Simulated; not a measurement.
# SrCd: two normal modes frozen in, part 3 of 3

Aim: map the energy of SrCd (Pm-3m, No. 221; 2 atoms in the cell) over two coordinates, and find its wells, ridges and stiffness.

DFT LDA, scalar-relativistic, plane waves, PAW. The steps go on from the part before.

## (12) Point (−0.078 Å, −0.052 Å)

File input.yaml:

```yaml
crystal:
  lattice:
    - [3.9030482496, 0.0, 0.0]
    - [0.0, 3.9030482496, 0.0]
    - [0.0, 0.0, 3.9030482496]
  atoms:
    - { symbol: Sr, position: [0.4800156198, 0.4866770799, 0.5] }
    - { symbol: Cd, position: [0.0155766309, 0.0103844206, 0.0] }
basis:
  ecutwfc: 420
kpoints:
  mp_grid: { grid: [12, 12, 12] }
hamiltonian:
  xc: lda
scf:
  occupations: { method: gaussian, width: 0.15 }
output:
  forces: true
  stress: true
  eigenvalues: true
  write_density: true
  write_potential: true
  elf: true
  volumetric_format: npy
```

Started as:

```console
$ dft run input.yaml --threads 1 --pin off --max-ram 2048MiB --backend cpu --events-out ev --progress --plain --runs-dir out
```

The program printed, shortened:

```text
Warning: RAYON_NUM_THREADS=1 ignored (pool sized by the plan → 1); use --threads N
[...]
Pseudopotentials: kind: paw
Pseudopotential: Sr, paw, valence charge 10, recommended cutoff 420 eV (normal), Sr.paw
Pseudopotential: Cd, paw, valence charge 20, recommended cutoff 420 eV (normal), Cd.paw
Functional definition: SPW92
[...]
Crystal: 2 atoms, lattice volume = 59.458 Å³
Basis set: ecut = 420 eV, 1189 PW (Γ)
[...]
  atom   2  Cd    -0.31570485    -0.21458544     0.00000000
[...]
--- Stress (GPa, compression-positive) ---
        0.110482       0.264979       0.000000
        0.264979       0.193185       0.000000
        0.000000       0.000000       0.262805
  P = ⅓ Tr σ = 0.1888 GPa (1.888 kbar)
--- Band table (eV; the first three rows and the last of 518) ---
  k-point 0: bands = ["-92.7030", "-53.8241", "-53.8232", "-53.8197", "-25.6754", "-7.6404", "-7.6379", "-7.6349", "1.0753", "1.0808", "1.2628", "1.2717", "1.2718", "3.7259", "11.0817", "11.1252", "14.0212", "14.0575", "14.1366"]
[...]
```

It took 18 s on 1 thread of AMD EPYC 9R45 (Zen 5), shared host; peak memory 0.79 GiB.

Density in a lattice plane of the grid's cell (edges 3.90 and 3.90 Å, at 0.010 of the third edge), which holds Cd.

Ten even steps from '0' (0.05 e/Å³) to '9' (25.53 e/Å³):
```
886420000000000000001246
543210000000000000000124
221100000000000000000011
000000000000000000000000
000000000000000000000000
000000000000000000000000
000000000000000000000000
000000000000000000000000
000000000000000000000000
000000000000000000000000
000000000000000000000000
000000000000000000000000
000000000000000000000000
000000000000000000000000
000000000000000000000000
000000000000000000000000
221100000000000000000011
543210000000000000000124
886420000000000000001246
997421000000000000001358
```
Columns run along the first of these edges and rows up along the second, over one cell in 24 and 20 even steps from the bottom left corner. Atoms in the plane (fractional): Cd at (0.02, 0.00).

ELF in the same plane.

Ten even steps from ' ' (0.06) to '@' (0.91):
```
@@@@##**++--::::::::----------::::::::--==++**%%
####**++==--::::::--------------::::..::--==++**
++++====--::::::::--------------::::..::::--====
--------::::::::------------------::::::::::----
::::::::::::::--------::::::::::----::::::::::::
....::::::::------::::......::::::----::::::::..
::::::::--------::......    ....::::------::::::
--------------::....          ....::------------
------------::....              ..::::----------
------------::....              ....::----------
------------::....              ..::::----------
--------------::....          ....::------------
::::::::--------::......    ....::::------::::::
....::::::::------::::......::::::----::::::::..
::::::::::::::--------::::::::::----::::::::::::
--------::::::::------------------::::::::::----
++++====--::::::::--------------::::..::::--====
####**++==--::::::--------------::::..::--==++**
@@@@##**++--::::::::----------::::::::--==++**%%
@@@@%%**++==::::::::----------::::..::--==++##@@
```
Columns run along the first of these edges and rows up along the second, over one cell in 24 and 20 even steps from the bottom left corner. Atoms in the plane (fractional): Cd at (0.02, 0.00).

Both are smooth fields of the valence electrons: close to the nuclei they are not physical.

Energy on the map's scale: 31 meV.

## (13) The run at (−0.052 Å, −0.026 Å)

File input.yaml:

```yaml
crystal:
  lattice:
    - [3.9030482496, 0.0, 0.0]
    - [0.0, 3.9030482496, 0.0]
    - [0.0, 0.0, 3.9030482496]
  atoms:
    - { symbol: Sr, position: [0.4866770799, 0.4933385399, 0.5] }
    - { symbol: Cd, position: [0.0103844206, 0.0051922103, 0.0] }
basis:
  ecutwfc: 420
kpoints:
  mp_grid: { grid: [12, 12, 12] }
hamiltonian:
  xc: lda
scf:
  occupations: { method: gaussian, width: 0.15 }
output:
  forces: true
  stress: true
  eigenvalues: true
```

Started as:

```console
$ dft run input.yaml --threads 1 --pin off --max-ram 2048MiB --backend cpu --events-out ev --progress --plain --runs-dir out
```

The program printed, shortened:

```text
Warning: RAYON_NUM_THREADS=1 ignored (pool sized by the plan → 1); use --threads N
[...]
[... 4 set-up lines as earlier in the session ...]
[...]
Crystal: 2 atoms, lattice volume = 59.458 Å³
Basis set: ecut = 420 eV, 1189 PW (Γ)
[...]
  atom   2  Cd    -0.20801363    -0.10524000     0.00000000
[...]
--- Stress (GPa, compression-positive) ---
       -0.003147       0.088673       0.000000
        0.088673       0.045922       0.000000
        0.000000       0.000000       0.062663
  P = ⅓ Tr σ = 0.0351 GPa (0.351 kbar)
--- Band table (eV; the first three rows and the last of 518) ---
  k-point 0: bands = ["-92.6944", "-53.8143", "-53.8141", "-53.8128", "-25.6772", "-7.6388", "-7.6380", "-7.6370", "1.0857", "1.0882", "1.2754", "1.2788", "1.2788", "3.7248", "11.1160", "11.1367", "14.0324", "14.0419", "14.0817"]
[...]
```

Run time: 12 s. Hardware: 1 thread of AMD EPYC 9R45 (Zen 5), shared host; peak memory 0.81 GiB.

Energy on the map's scale: 12 meV.

## (14) The run at (−0.052 Å, 0.000 Å)

input.yaml: that of step 13 with these lines changed.

```diff
@@ -6,4 +6,4 @@
   atoms:
-    - { symbol: Sr, position: [0.4866770799, 0.4933385399, 0.5] }
-    - { symbol: Cd, position: [0.0103844206, 0.0051922103, 0.0] }
+    - { symbol: Sr, position: [0.4866770799, 0.5, 0.5] }
+    - { symbol: Cd, position: [0.0103844206, 0.0, 0.0] }
 basis:
```

Started as:

```console
$ dft run input.yaml --threads 1 --pin off --max-ram 2048MiB --backend cpu --events-out ev --progress --plain --runs-dir out
```

The program printed, shortened:

```text
[...]
SCF converged after 6 iterations
Free energy (F): -11562.884253 eV
[...]
E sigma→0 (E₀):  -11562.875724 eV
Entropy (-TS):   -0.017057 eV (-8.528 meV/atom)
Fermi energy:    9.825529 eV
[...]
--- Forces (eV/Å), atoms counted from 1 ---
  atom   1  Sr     0.20717362     0.00000000     0.00000000
  atom   2  Cd    -0.20719877    -0.00000000     0.00000000
[...]
--- Stress (GPa, compression-positive) ---
       -0.027623       0.000000       0.000000
        0.000000       0.037708       0.000000
        0.000000       0.000000       0.037708
  P = ⅓ Tr σ = 0.0159 GPa (0.159 kbar)
--- Band table (eV; the first three rows and the last of 196) ---
  k-point 0: bands = ["-92.6931", "-53.8127", "-53.8127", "-53.8119", "-25.6775", "-7.6381", "-7.6381", "-7.6379", "1.0868", "1.0896", "1.2771", "1.2798", "1.2798", "3.7247", "11.1177", "11.1408", "14.0338", "14.0338", "14.0809"]
[...]
```

Wall time 4.9 s (1 thread of AMD EPYC 9R45 (Zen 5), shared host); peak memory 0.52 GiB.

Energy on the map's scale: 10 meV.

## (15) All points together

21 points were computed, 100 more follow by symmetry. Energies in meV, from the relaxed high-symmetry cell:

```
amplitude of mode 5 (111 cm⁻¹), largest displacement (Å) ↓, amplitude of mode 4 (111 cm⁻¹), largest displacement (Å) →  −0.130  −0.104  −0.078  −0.052  −0.026  0.000  0.026  0.052  0.078  0.104  0.130
                                                                                                                 0.130     126     102      84      70      63     60     63     70     84    102    126
                                                                                                                 0.104     102      79      61      49      41     38     41     49     61     79    102
                                                                                                                 0.078      84      61      44      31      24     22     24     31     44     61     84
                                                                                                                 0.052      70      49      31      19      12     10     12     19     31     49     70
                                                                                                                 0.026      63      41      24      12       5      2      5     12     24     41     63
                                                                                                                 0.000      60      38      22      10       2      0      2     10     22     38     60
                                                                                                                −0.026      63      41      24      12       5      2      5     12     24     41     63
                                                                                                                −0.052      70      49      31      19      12     10     12     19     31     49     70
                                                                                                                −0.078      84      61      44      31      24     22     24     31     44     61     84
                                                                                                                −0.104     102      79      61      49      41     38     41     49     61     79    102
                                                                                                                −0.130     126     102      84      70      63     60     63     70     84    102    126
```

On the same grid, pressure (GPa):

| amplitude of mode 5 (111 cm⁻¹), largest displacement (Å) ↓, amplitude of mode 4 (111 cm⁻¹), largest displacement (Å) → | −0.130 | −0.104 | −0.078 | −0.052 | −0.026 | 0.000 | 0.026 | 0.052 | 0.078 | 0.104 | 0.130 |
| --- | --- | --- | --- | --- | --- | --- | --- | --- | --- | --- | --- |
| 0.130 | 0.91 | 0.73 | 0.59 | 0.49 | 0.43 | 0.41 | 0.43 | 0.49 | 0.59 | 0.73 | 0.91 |
| 0.104 | 0.73 | 0.56 | 0.42 | 0.32 | 0.26 | 0.24 | 0.26 | 0.32 | 0.42 | 0.56 | 0.73 |
| 0.078 | 0.59 | 0.42 | 0.29 | 0.19 | 0.13 | 0.11 | 0.13 | 0.19 | 0.29 | 0.42 | 0.59 |
| 0.052 | 0.49 | 0.32 | 0.19 | 0.09 | 0.04 | 0.02 | 0.04 | 0.09 | 0.19 | 0.32 | 0.49 |
| 0.026 | 0.43 | 0.26 | 0.13 | 0.04 | −0.02 | −0.04 | −0.02 | 0.04 | 0.13 | 0.26 | 0.43 |
| 0.000 | 0.41 | 0.24 | 0.11 | 0.02 | −0.04 | −0.06 | −0.04 | 0.02 | 0.11 | 0.24 | 0.41 |
| −0.026 | 0.43 | 0.26 | 0.13 | 0.04 | −0.02 | −0.04 | −0.02 | 0.04 | 0.13 | 0.26 | 0.43 |
| −0.052 | 0.49 | 0.32 | 0.19 | 0.09 | 0.04 | 0.02 | 0.04 | 0.09 | 0.19 | 0.32 | 0.49 |
| −0.078 | 0.59 | 0.42 | 0.29 | 0.19 | 0.13 | 0.11 | 0.13 | 0.19 | 0.29 | 0.42 | 0.59 |
| −0.104 | 0.73 | 0.56 | 0.42 | 0.32 | 0.26 | 0.24 | 0.26 | 0.32 | 0.42 | 0.56 | 0.73 |
| −0.130 | 0.91 | 0.73 | 0.59 | 0.49 | 0.43 | 0.41 | 0.43 | 0.49 | 0.59 | 0.73 | 0.91 |

The largest force on an atom (eV/Å) at each point:

```
amplitude of mode 5 (111 cm⁻¹), largest displacement (Å) ↓, amplitude of mode 4 (111 cm⁻¹), largest displacement (Å) →  −0.130  −0.104  −0.078  −0.052  −0.026  0.000  0.026  0.052  0.078  0.104  0.130
                                                                                                                 0.130    0.81    0.71    0.64    0.57    0.53   0.52   0.53   0.57   0.64   0.71   0.81
                                                                                                                 0.104    0.71    0.62    0.54    0.47    0.43   0.41   0.43   0.47   0.54   0.62   0.71
                                                                                                                 0.078    0.64    0.54    0.46    0.38    0.33   0.31   0.33   0.38   0.46   0.54   0.64
                                                                                                                 0.052    0.57    0.47    0.38    0.30    0.23   0.21   0.23   0.30   0.38   0.47   0.57
                                                                                                                 0.026    0.53    0.43    0.33    0.23    0.15   0.10   0.15   0.23   0.33   0.43   0.53
                                                                                                                 0.000    0.52    0.41    0.31    0.21    0.10   0.00   0.10   0.21   0.31   0.41   0.52
                                                                                                                −0.026    0.53    0.43    0.33    0.23    0.15   0.10   0.15   0.23   0.33   0.43   0.53
                                                                                                                −0.052    0.57    0.47    0.38    0.30    0.23   0.21   0.23   0.30   0.38   0.47   0.57
                                                                                                                −0.078    0.64    0.54    0.46    0.38    0.33   0.31   0.33   0.38   0.46   0.54   0.64
                                                                                                                −0.104    0.71    0.62    0.54    0.47    0.43   0.41   0.43   0.47   0.54   0.62   0.71
                                                                                                                −0.130    0.81    0.71    0.64    0.57    0.53   0.52   0.53   0.57   0.64   0.71   0.81
```

## (16) Results

What follows sums up all 3 parts. Changes of volume or cell count from the first structure of part 1.

```
                                                               quantity                                                                                   value
                                                           relaxed cell               a = 3.903 Å, b = 3.903 Å, c = 3.903 Å, α = 90.00°, β = 90.00°, γ = 90.00°
                                                   space group (0.01 Å)                                                                         Pm-3m (No. 221)
                                                                 volume                                                                           29.73 Å³/atom
formation energy (elements from runs with the same settings, not shown)                                                                           -0.35 eV/atom
                                                           lowest point                                                               (0.000 Å, 0.000 Å), 0 meV
                                                 highest computed point                                          (−0.130 Å, −0.130 Å), 126 meV above the lowest
                                                                  modes                                                                    6 from 0 to 111 cm⁻¹
                                                         pressure (GPa)  −0.06 at (0.000 Å, 0.000 Å) to 0.91 at (−0.130 Å, −0.130 Å); −0.06 at the lowest point
                                        largest force on an atom (eV/Å)    0.00 at (0.000 Å, 0.000 Å) to 0.81 at (−0.130 Å, −0.130 Å); 0.00 at the lowest point
                                                    time for all points                                                        3.7 min on 1 thread, shared host
```

What this shows: The cell shrank by 7.3 % in volume on relaxing. LDA usually gives cells that are too small. The cell is stable against its own zone-centre modes, which says nothing of other wave vectors. The lowest computed point is at (0.000 Å, 0.000 Å), which is the relaxed high-symmetry cell itself. The grid shows no other well, apart from its symmetry copies. The highest computed point, (−0.130 Å, −0.130 Å), lies 126 meV above the lowest. Round the minimum the two coordinates are nearly uncoupled.
